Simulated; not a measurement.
# Au on Pt (111), part 2 of 4

This session takes Pt and sets out to cut and relax a (111) slab, then compare the adsorption sites of Au.

DFT LDA, scalar-relativistic, plane waves, PAW. The steps go on from the part before.

## 4. Start: Au, top (Pt)

Contents of input.yaml:

```yaml
crystal:
  lattice:
    - [2.7531922024, 0.0, 0.0]
    - [-1.3765961012, 2.3843343887, 0.0]
    - [0.0, 0.0, 25.7439160596]
  atoms:
    - { symbol: Pt, position: [0.6666666667, 0.3333333333, 0.3301750977] }
    - { symbol: Pt, position: [0.3333333333, 0.6666666667, 0.4174956131] }
    - { symbol: Pt, position: [0.0, 0.0, 0.5038793252] }
    - { symbol: Pt, position: [0.6666666667, 0.3333333333, 0.5913565487] }
    - { symbol: Au, position: [0.6666666667, 0.3333333333, 0.69701258] }
basis:
  ecutwfc: 420
kpoints:
  mp_grid: { grid: [12, 12, 1] }
hamiltonian:
  xc: lda
scf:
  occupations: { method: gaussian, width: 0.1 }
output:
  forces: true
  eigenvalues: true
relax:
  adjacent_minimum: "off"
  f_tol: 0.03
  max_steps: 70
  constraints: [{ sites: [0, 1] }]
efield:
  axis: 3
  dipole_correction: true
```

Command:

```console
dft run input.yaml --threads 2 --pin off --max-ram 5120MiB --backend cpu --events-out ev --progress --plain --runs-dir out
```

Log:

```text
Warning: RAYON_NUM_THREADS=2 ignored (pool sized by the plan → 2); use --threads N
Engine: dft, aarch64-unknown-linux-gnu
Pseudopotentials: kind: paw
Pseudopotential: Pt, paw, valence charge 18, recommended cutoff 420 eV (normal), Pt.paw
Pseudopotential: Au, paw, valence charge 19, recommended cutoff 420 eV (normal), Au.paw
Functional definition: SPW92
  exchange = slater_x
  correlation = pw_c
Crystal: 5 atoms, lattice volume = 168.997 Å³
Basis set: ecut = 420 eV, 3321 PW (Γ)
Bands: 55, of which v1, the nominal top of the filled ones, is band 46 counted from 1 (45 counted from 0)
Symmetry: 6 space group operations
Space group: P3m1 (ITA 156), of the structure as read, at distance tolerance 5.5e-5 Å
k-points: 19 of 144 (time reversal used)
Non-local potential: Pt, projectors of the file, l = 0: 3, l = 1: 2, l = 2: 2, l = 3: 1
Non-local potential: Au, projectors of the file, l = 0: 3, l = 1: 2, l = 2: 2, l = 3: 1
PAW form: soft (Blöchl's): semilocal exchange-correlation on the pseudo side does not see the compensation charge
PAW frozen core: Pt, regenerated for the run's functional, and the local potential with it (the file was generated under x = pbe(κ = 0.804, μ = 0.2195149727645171), c = pbe(β = 0.06672455060314922))
PAW frozen core: Au, regenerated for the run's functional, and the local potential with it (the file was generated under x = pbe(κ = 0.804, μ = 0.2195149727645171), c = pbe(β = 0.06672455060314922))
PAW one-centre angular grid: Pt, 590 points (default); XC on 64 Gauss nodes
PAW one-centre angular grid: Au, 590 points (default); XC on 64 Gauss nodes
Initial density: superposition of atomic densities (neutral atoms: chi_scale 0, normalization atom), corrected by the library's trained network
Initial wavefunctions: pseudopotential atomic-orbital guess
Functional: x = slater, c = lda
SCF iter   1: F=—  HF=-61843.388492 eV  |F-HF|=—  |Δ(HF+E_count)|=         —  Δρ=9.60e-3  dr2=1.66e0  ethr=1.77e-3  p=0.015 e·Å  D=1.64e-2 V/Å  ΔV_dip=-0.42 eV  dr2_dipole=3.33e-1  V_vac-E_F(+/−)=5.05/5.47 eV  ⟨swp⟩=8.6  Hψ=4689  notcnv=0  defer=8
efield: sawtooth ramp at fractional position 0.9636 (placed from the atoms, in the widest stretch of the axis that holds none; the zero of the levels goes with the place), width 0.1000; the density the first Hamiltonian is built on has a dipole p = 0.015 e·Å; the dipole correction subtracts the counter field D = 1.64e-2 V/Å, which shifts the + side's vacuum level by -0.42 eV against the − side's; the planar-averaged density in the ramp window peaks in size at 6.1e-5 e/Å³
preconditioner: auto → LDOS  [metal: Δε(μ)=0.032 eV  Ē_g=8.140 eV  σ=0.100 eV  W_gap=0.18  n_scr=20 (ndim 8)  ℏωp=20.4 eV  f_vac=0.501  D(μ)=7.28/eV (n_scr^D=64)  β→1.0]
SCF iter   2: F=—  HF=-61843.363440 eV  |F-HF|=—  |Δ(HF+E_count)|=   2.51e-2  Δρ=4.73e-3  dr2=7.02e-2  ethr=1.77e-3  p=0.017 e·Å  D=1.81e-2 V/Å  ΔV_dip=-0.47 eV  dr2_dipole=1.77e-2  V_vac-E_F(+/−)=5.60/6.06 eV  ⟨swp⟩=1.6  Hψ=1250  notcnv=0  defer=27
SCF iter   3: F=—  HF=-61843.358308 eV  |F-HF|=—  |Δ(HF+E_count)|=   5.13e-3  Δρ=2.39e-3  dr2=4.54e-2  ethr=7.72e-5  p=0.019 e·Å  D=2.05e-2 V/Å  ΔV_dip=-0.53 eV  dr2_dipole=8.46e-3  V_vac-E_F(+/−)=5.47/6.00 eV  ⟨swp⟩=2.6  Hψ=1964  notcnv=0  defer=42
SCF iter   4: F=—  HF=-61843.354931 eV  |F-HF|=—  |Δ(HF+E_count)|=   3.38e-3  Δρ=6.64e-4  dr2=2.96e-3  ethr=4.99e-5  p=0.020 e·Å  D=2.15e-2 V/Å  ΔV_dip=-0.55 eV  dr2_dipole=4.88e-4  V_vac-E_F(+/−)=5.53/6.08 eV  ⟨swp⟩=2.0  Hψ=1494  notcnv=0  defer=42
SCF iter   5: F=—  HF=-61843.354532 eV  |F-HF|=—  |Δ(HF+E_count)|=   3.99e-4  Δρ=3.18e-4  dr2=3.45e-4  ethr=3.25e-6  p=0.020 e·Å  D=2.16e-2 V/Å  ΔV_dip=-0.56 eV  dr2_dipole=8.59e-5  V_vac-E_F(+/−)=5.52/6.08 eV  ⟨swp⟩=2.4  Hψ=1568  notcnv=0  defer=36
SCF iter   6: F=—  HF=-61843.354530 eV  |F-HF|=—  |Δ(HF+E_count)|=   2.41e-6  Δρ=1.32e-4  dr2=1.09e-4  ethr=3.79e-7  p=0.021 e·Å  D=2.22e-2 V/Å  ΔV_dip=-0.57 eV  dr2_dipole=2.94e-6  V_vac-E_F(+/−)=5.50/6.07 eV  ⟨swp⟩=2.2  Hψ=1525  notcnv=0  defer=36
SCF iter   7: F=—  HF=-61843.354527 eV  |F-HF|=—  |Δ(HF+E_count)|=   2.79e-6  Δρ=8.09e-5  dr2=5.11e-5  ethr=1.19e-7  p=0.021 e·Å  D=2.23e-2 V/Å  ΔV_dip=-0.57 eV  dr2_dipole=1.06e-7  V_vac-E_F(+/−)=5.49/6.07 eV  ⟨swp⟩=1.2  Hψ=1062  notcnv=0  defer=36
SCF iter   8: F=-61843.354520 eV  HF=-61843.354527 eV  |F-HF|=7.17e-6  |Δ(HF+E_count)|=   1.46e-7  Δρ=3.95e-5  dr2=8.12e-6  ethr=2.47e-8  p=0.021 e·Å  D=2.24e-2 V/Å  ΔV_dip=-0.58 eV  dr2_dipole=2.23e-7  V_vac-E_F(+/−)=5.49/6.07 eV  ⟨swp⟩=12.7  Hψ=4987  notcnv=0
SCF 1 converged in 8 iterations: F = -61843.354520 eV  dr2 = 8.12e-6
relax step   1: F+E_penalty+E_count = -61843.35451975 eV  Δ(F+E_penalty+E_count) = +0.000e0 eV  max|allowed force component| = 8.378e-2 eV/Å  Δτ_max = 0.0000 Å  (8 SCF iters, dr2 threshold 2.25e-5 eV, accepted)
Initial density: handed on by an earlier stage of this run
Initial wavefunctions: those handed on with the density
iter 1 solved again at ethr=8.26e-6 eV; its pass at ethr=3.10e-3 eV (dr2=7.52e-3 eV) is discarded
SCF iter   1: F=—  HF=-61843.355878 eV  |F-HF|=—  |Δ(HF+E_count)|=         —  Δρ=2.29e-3  dr2=7.37e-3  ethr=8.26e-6  p=0.021 e·Å  D=2.24e-2 V/Å  ΔV_dip=-0.58 eV  dr2_dipole=2.21e-4  V_vac-E_F(+/−)=5.50/6.08 eV  ⟨swp⟩=2.3  Hψ=3149  notcnv=0  defer=44
efield: sawtooth ramp at fractional position 0.9636 (handed on by an earlier solve), width 0.1000; the density the first Hamiltonian is built on has a dipole p = 0.021 e·Å; the dipole correction subtracts the counter field D = 2.24e-2 V/Å, which shifts the + side's vacuum level by -0.58 eV against the − side's; the planar-averaged density in the ramp window peaks in size at 1.2e-5 e/Å³
preconditioner: auto → LDOS  [metal: Δε(μ)=0.016 eV  Ē_g=8.166 eV  σ=0.100 eV  W_gap=0.09  n_scr=20 (ndim 8)  ℏωp=20.4 eV  f_vac=0.501  D(μ)=7.84/eV (n_scr^D=76)  β→1.0]
SCF iter   2: F=—  HF=-61843.355414 eV  |F-HF|=—  |Δ(HF+E_count)|=   4.64e-4  Δρ=9.64e-4  dr2=3.19e-3  ethr=8.10e-6  p=0.022 e·Å  D=2.41e-2 V/Å  ΔV_dip=-0.62 eV  dr2_dipole=7.82e-4  V_vac-E_F(+/−)=5.45/6.07 eV  ⟨swp⟩=2.0  Hψ=1660  notcnv=0  defer=44
SCF iter   3: F=—  HF=-61843.354666 eV  |F-HF|=—  |Δ(HF+E_count)|=   7.48e-4  Δρ=2.50e-4  dr2=4.42e-4  ethr=3.50e-6  p=0.021 e·Å  D=2.30e-2 V/Å  ΔV_dip=-0.59 eV  dr2_dipole=1.78e-6  V_vac-E_F(+/−)=5.48/6.07 eV  ⟨swp⟩=2.6  Hψ=1809  notcnv=0  defer=44
SCF iter   4: F=—  HF=-61843.354638 eV  |F-HF|=—  |Δ(HF+E_count)|=   2.76e-5  Δρ=8.43e-5  dr2=3.12e-5  ethr=4.86e-7  p=0.022 e·Å  D=2.32e-2 V/Å  ΔV_dip=-0.60 eV  dr2_dipole=3.34e-6  V_vac-E_F(+/−)=5.48/6.07 eV  ⟨swp⟩=2.2  Hψ=1480  notcnv=0  defer=44
SCF iter   5: F=—  HF=-61843.354628 eV  |F-HF|=—  |Δ(HF+E_count)|=   1.00e-5  Δρ=2.49e-5  dr2=1.24e-5  ethr=3.43e-8  p=0.022 e·Å  D=2.32e-2 V/Å  ΔV_dip=-0.60 eV  dr2_dipole=2.15e-6  V_vac-E_F(+/−)=5.48/6.07 eV  ⟨swp⟩=2.2  Hψ=1511  notcnv=0  defer=44
SCF iter   6: F=—  HF=-61843.354628 eV  |F-HF|=—  |Δ(HF+E_count)|=   2.69e-8  Δρ=1.53e-5  dr2=1.02e-6  ethr=1.36e-8  p=0.022 e·Å  D=2.32e-2 V/Å  ΔV_dip=-0.60 eV  dr2_dipole=1.64e-7  V_vac-E_F(+/−)=5.48/6.07 eV  ⟨swp⟩=2.2  Hψ=1406  notcnv=0  defer=44
SCF iter   7: F=—  HF=-61843.354628 eV  |F-HF|=—  |Δ(HF+E_count)|=   6.37e-8  Δρ=5.80e-6  dr2=1.26e-7  ethr=1.12e-9  p=0.022 e·Å  D=2.32e-2 V/Å  ΔV_dip=-0.60 eV  dr2_dipole=9.71e-9  V_vac-E_F(+/−)=5.48/6.07 eV  ⟨swp⟩=2.1  Hψ=1459  notcnv=0  defer=44
SCF iter   8: F=-61843.354628 eV  HF=-61843.354628 eV  |F-HF|=2.89e-8  |Δ(HF+E_count)|=   2.33e-9  Δρ=2.25e-6  dr2=2.79e-8  ethr=1.10e-10  p=0.022 e·Å  D=2.32e-2 V/Å  ΔV_dip=-0.60 eV  dr2_dipole=7.27e-9  V_vac-E_F(+/−)=5.48/6.07 eV  ⟨swp⟩=13.4  Hψ=4669  notcnv=0
SCF 2 converged in 8 iterations: F = -61843.354628 eV  dr2 = 2.79e-8
relax step   2: F+E_penalty+E_count = -61843.35462817 eV  Δ(F+E_penalty+E_count) = -1.084e-4 eV  max|allowed force component| = 8.413e-2 eV/Å  Δτ_max = 0.0297 Å  (8 SCF iters, accepted)
SCF iter   1: F=—  HF=-61843.355391 eV  |F-HF|=—  |Δ(HF+E_count)|=         —  Δρ=1.06e-3  dr2=1.71e-3  ethr=1.65e-5  p=0.022 e·Å  D=2.32e-2 V/Å  ΔV_dip=-0.60 eV  dr2_dipole=1.41e-5  V_vac-E_F(+/−)=5.47/6.07 eV  ⟨swp⟩=2.4  Hψ=2018  notcnv=0  defer=44
efield: sawtooth ramp at fractional position 0.9636 (handed on by an earlier solve), width 0.1000; the density the first Hamiltonian is built on has a dipole p = 0.022 e·Å; the dipole correction subtracts the counter field D = 2.32e-2 V/Å, which shifts the + side's vacuum level by -0.60 eV against the − side's; the planar-averaged density in the ramp window peaks in size at 1.1e-5 e/Å³
preconditioner: auto → LDOS  [metal: Δε(μ)=0.022 eV  Ē_g=8.197 eV  σ=0.100 eV  W_gap=0.12  n_scr=20 (ndim 8)  ℏωp=20.4 eV  f_vac=0.501  D(μ)=7.82/eV (n_scr^D=76)  β→1.0]
SCF iter   2: F=—  HF=-61843.355243 eV  |F-HF|=—  |Δ(HF+E_count)|=   1.48e-4  Δρ=4.42e-4  dr2=6.44e-4  ethr=1.88e-6  p=0.021 e·Å  D=2.24e-2 V/Å  ΔV_dip=-0.58 eV  dr2_dipole=1.58e-4  V_vac-E_F(+/−)=5.49/6.07 eV  ⟨swp⟩=2.5  Hψ=1983  notcnv=0  defer=44
SCF iter   3: F=—  HF=-61843.355107 eV  |F-HF|=—  |Δ(HF+E_count)|=   1.37e-4  Δρ=1.22e-4  dr2=1.15e-4  ethr=7.08e-7  p=0.021 e·Å  D=2.29e-2 V/Å  ΔV_dip=-0.59 eV  dr2_dipole=1.45e-7  V_vac-E_F(+/−)=5.48/6.07 eV  ⟨swp⟩=2.6  Hψ=1863  notcnv=0  defer=44
SCF iter   4: F=—  HF=-61843.355121 eV  |F-HF|=—  |Δ(HF+E_count)|=   1.41e-5  Δρ=4.24e-5  dr2=8.15e-6  ethr=1.26e-7  p=0.021 e·Å  D=2.28e-2 V/Å  ΔV_dip=-0.59 eV  dr2_dipole=5.77e-7  V_vac-E_F(+/−)=5.48/6.07 eV  ⟨swp⟩=2.2  Hψ=1442  notcnv=0  defer=44
SCF iter   5: F=—  HF=-61843.355080 eV  |F-HF|=—  |Δ(HF+E_count)|=   4.03e-5  Δρ=1.25e-5  dr2=2.88e-6  ethr=8.96e-9  p=0.021 e·Å  D=2.28e-2 V/Å  ΔV_dip=-0.59 eV  dr2_dipole=4.86e-7  V_vac-E_F(+/−)=5.48/6.07 eV  ⟨swp⟩=2.1  Hψ=1494  notcnv=0  defer=44
SCF iter   6: F=—  HF=-61843.355080 eV  |F-HF|=—  |Δ(HF+E_count)|=   4.84e-8  Δρ=6.24e-6  dr2=1.57e-7  ethr=3.16e-9  p=0.021 e·Å  D=2.28e-2 V/Å  ΔV_dip=-0.59 eV  dr2_dipole=2.88e-8  V_vac-E_F(+/−)=5.48/6.07 eV  ⟨swp⟩=1.5  Hψ=1166  notcnv=0  defer=44
SCF iter   7: F=-61843.355080 eV  HF=-61843.355080 eV  |F-HF|=2.10e-8  |Δ(HF+E_count)|=   3.57e-9  Δρ=2.55e-6  dr2=2.22e-8  ethr=1.10e-10  p=0.021 e·Å  D=2.28e-2 V/Å  ΔV_dip=-0.59 eV  dr2_dipole=4.53e-9  V_vac-E_F(+/−)=5.48/6.07 eV  ⟨swp⟩=12.2  Hψ=4574  notcnv=0
SCF 3 converged in 7 iterations: F = -61843.355080 eV  dr2 = 2.22e-8
relax step   3: F+E_penalty+E_count = -61843.35508037 eV  Δ(F+E_penalty+E_count) = -4.522e-4 eV  max|allowed force component| = 3.908e-4 eV/Å  Δτ_max = 0.0138 Å  (7 SCF iters, accepted)
SCF converged after 7 iterations
Free energy (F): -61843.355080 eV
Harris-Foulkes:  -61843.355080 eV  (|F-HF|=2.10e-8)
Internal energy: -61843.315861 eV  (E = F + TS)
E sigma→0 (E₀):  -61843.335470 eV
Entropy (-TS):   -0.039220 eV (-7.844 meV/atom)
Fermi energy:    7.075062 eV
Dipole field:    D = 0.022879 V/Å  (p = 0.021368 e·Å, saw-weighted, corrected)
Work function:   Φ+ = 5.4829 eV   Φ− = 6.0719 eV
Levels:          The Fermi level and band energies are counted from a zero that moves with the ramp; work functions are not
--- Per-component energies (eV) ---
  E_band       = -2135.721809
  E_kinetic    = 3157.489069
  E_local      = -155422.948744  (includes V_loc(G=0)·N_el)
  E_nonlocal   = 909.247948
  E_hartree    = 76125.669013
  E_xc         = -1266.658697
  E_vxc        = -1483.857120  (∫ρ·V_xc dr)
  E_paw        = -46134.227831  (= ΣΔE_a)
  E_vpaw       = -1547.178669  (= ΣTr[D̂ρ^β])
  E_aug_tail   = 0.001922  (compensation charges beyond the density's cutoff)
  E_efield     = 0.000244  (sawtooth field / dipole correction)
  E_vefield    = 0.176036  (∫n·V_field dr)
  E_ewald      = 60785.733021
  E_core_change = 2.378196  (= ΣΔE_core)
  E_smearing   = -0.039220  (= −TS)
  E_closure    = -0.000000  (closes the sum)
  Σ components = -61843.355080   (vs F -61843.355080, Δ=0.00e0)
--- Forces (eV/Å), atoms counted from 1 ---
  atom   1  Pt     0.00000000     0.00000000    -0.05871170
  atom   2  Pt    -0.00000000     0.00000000     0.05832632
  atom   3  Pt     0.00000000    -0.00000000    -0.00024846
  atom   4  Pt     0.00000000    -0.00000000     0.00039085
  atom   5  Au    -0.00000000    -0.00000000     0.00024318
  max |Σ_I F_I| component: 2.05e-7 eV/Å
--- Band table (eV; the first three rows and the last of 19) ---
  k-point 0: bands = ["-98.0976", "-91.6393", "-91.6179", "-91.3015", "-91.1312", "-49.3291", "-49.3244", "-49.3244", "-45.9292", "-45.6724", "-45.5783", "-45.5783", "-45.5360", "-45.5360", "-45.2882", "-45.2882", "-45.2611", "-45.1472", "-45.1472", "-45.0183", "-2.9374", "-1.7077", "-0.9470", "-0.3052", "-0.2639", "2.0056", "2.9639", "2.9639", "3.0597", "3.2174", "3.2174", "3.3216", "3.3216", "3.3647", "3.7323", "3.7323", "3.8854", "3.8854", "4.5067", "4.9371", "4.9371", "5.4226", "5.4226", "5.7769", "5.7769", "6.3857", "6.5094", "6.5094", "7.0489", "7.0489", "7.2896", "11.9850", "12.9256", "13.0428", "14.1800"]
  k-point 1: bands = ["-98.0965", "-91.6374", "-91.6165", "-91.2999", "-91.1296", "-49.3441", "-49.3293", "-49.3267", "-45.9219", "-45.6786", "-45.5985", "-45.5859", "-45.5631", "-45.5417", "-45.3142", "-45.2946", "-45.2587", "-45.1732", "-45.1537", "-45.0157", "-2.6878", "-1.4621", "-0.6926", "-0.0654", "-0.0164", "2.0354", "2.8513", "2.9126", "3.0210", "3.0786", "3.1349", "3.4046", "3.4621", "3.5151", "3.6072", "3.8216", "3.9061", "4.0603", "4.2217", "4.5136", "4.8880", "5.2611", "5.3006", "5.7673", "5.8034", "6.0350", "6.5069", "6.5232", "7.0629", "7.3078", "8.5106", "12.1567", "13.1094", "13.2075", "14.3910"]
  k-point 2: bands = ["-98.0935", "-91.6320", "-91.6128", "-91.2954", "-91.1251", "-49.3977", "-49.3427", "-49.3203", "-45.9026", "-45.7165", "-45.6416", "-45.6267", "-45.6064", "-45.5575", "-45.3839", "-45.3121", "-45.2533", "-45.2431", "-45.1712", "-45.0090", "-1.9920", "-0.8036", "-0.0198", "0.5278", "0.6391", "2.0244", "2.4265", "2.6364", "2.7034", "2.8743", "3.3103", "3.3817", "3.6244", "3.6585", "3.7681", "3.8400", "3.9382", "4.0415", "4.3690", "4.5349", "4.7903", "4.8358", "5.2027", "5.3125", "5.8031", "6.0200", "6.4957", "6.9790", "7.0952", "8.3644", "9.9889", "12.6473", "13.6060", "13.7372", "14.9917"]
  k-point 18: bands = ["-98.0791", "-91.6048", "-91.5967", "-91.2740", "-91.1036", "-49.5287", "-49.5287", "-49.2897", "-45.8819", "-45.8788", "-45.8701", "-45.7989", "-45.7022", "-45.6987", "-45.5578", "-45.5333", "-45.4178", "-45.4048", "-45.2295", "-44.9787", "1.3242", "1.3314", "1.3703", "1.9440", "2.0213", "2.1072", "2.3342", "2.5176", "2.5999", "2.9822", "3.0030", "3.1694", "3.2129", "3.7771", "3.9836", "4.0537", "4.1310", "4.2751", "4.9980", "5.3186", "5.3848", "6.4559", "6.7622", "6.7850", "6.8005", "11.0143", "11.9431", "12.0020", "12.0815", "13.0395", "13.5049", "13.5120", "14.5123", "14.6168", "14.6723"]
--- Relaxed structure (3 steps of the walk, 3 accepted, 0 SCFs on fresh bases) ---
  F+E_penalty+E_count = -61843.35508037 eV   max|allowed force component| = 3.908e-4 eV/Å
  atoms:
    - { symbol: Pt, position: [0.6666666666666666, 0.3333333333333333, 0.3301750977] }
    - { symbol: Pt, position: [0.3333333333333333, 0.6666666666666667, 0.4174956131] }
    - { symbol: Pt, position: [-3.6945567077968634e-17, -1.4679239506892718e-17, 0.5041889909488226] }
    - { symbol: Pt, position: [0.6666666666666666, 0.3333333333333333, 0.591973837166462] }
    - { symbol: Au, position: [0.6666666666666666, 0.3333333333333333, 0.6973681974481218] }
```

Wall time 49 s (2 threads of Arm Neoverse N1, shared host); peak memory 0.47 GiB.

Relaxation path:

| step | E - E(step 1) (eV/cell) | largest force component (eV/Å) |
| --- | --- | --- |
| 1 | 0.0000 | 0.0838 |
| 2 | -0.0001 | 0.0841 |
| 3 | -0.0006 | 0.0004 |

Step 1 is the start.

Read from this run: work function 5.48 eV (top face), 6.07 eV (bottom face); dipole along +c 0.021 e·Å per cell.

Plane-averaged electrostatic potential energy of an electron across the slab, counted from the Fermi level:

z (Å), V (eV) and a bar:
```
     2.57       6.07 ##############################
     3.15       6.07 ##############################
     3.43       6.07 ##############################
     4.00       6.07 ##############################
     4.29       6.07 ##############################
     4.86       6.07 ##############################
     5.15       6.07 ##############################
     5.72       6.05 ##############################
     6.01       6.01 ##############################
     6.58       5.75 ##############################
     6.87       5.32 #############################
     7.44       2.10 ##########################
     7.72      -4.00 ####################
     8.30     -22.45 ##
     8.58     -24.18 
     9.15      -8.81 ###############
     9.44      -1.31 #######################
    10.01      -6.42 ##################
    10.30     -16.35 ########
    10.87     -24.09 
    11.16     -17.72 #######
    11.73      -1.25 #######################
    12.01      -1.41 #######################
    12.59     -18.17 ######
    12.87     -24.25 
    13.44     -15.90 ########
    13.73      -5.99 ##################
    14.30      -1.41 #######################
    14.59      -8.98 ###############
    15.16     -24.33 
    15.45     -22.57 ##
    16.02      -4.27 ####################
    16.30       1.54 ##########################
    16.88       1.80 ##########################
    17.16      -3.58 ####################
    17.73     -17.58 #######
    18.02     -18.74 ######
    18.59      -8.08 ################
    18.88      -0.32 ########################
    19.45       4.45 ############################
    19.74       5.03 #############################
    20.31       5.39 #############################
    20.60       5.44 #############################
    21.17       5.47 #############################
    21.45       5.48 #############################
    22.03       5.48 #############################
    22.31       5.48 #############################
    22.88       5.48 #############################
    23.17       5.48 #############################
    23.74       5.48 #############################
```

(Part 2 of 4 ends here.)
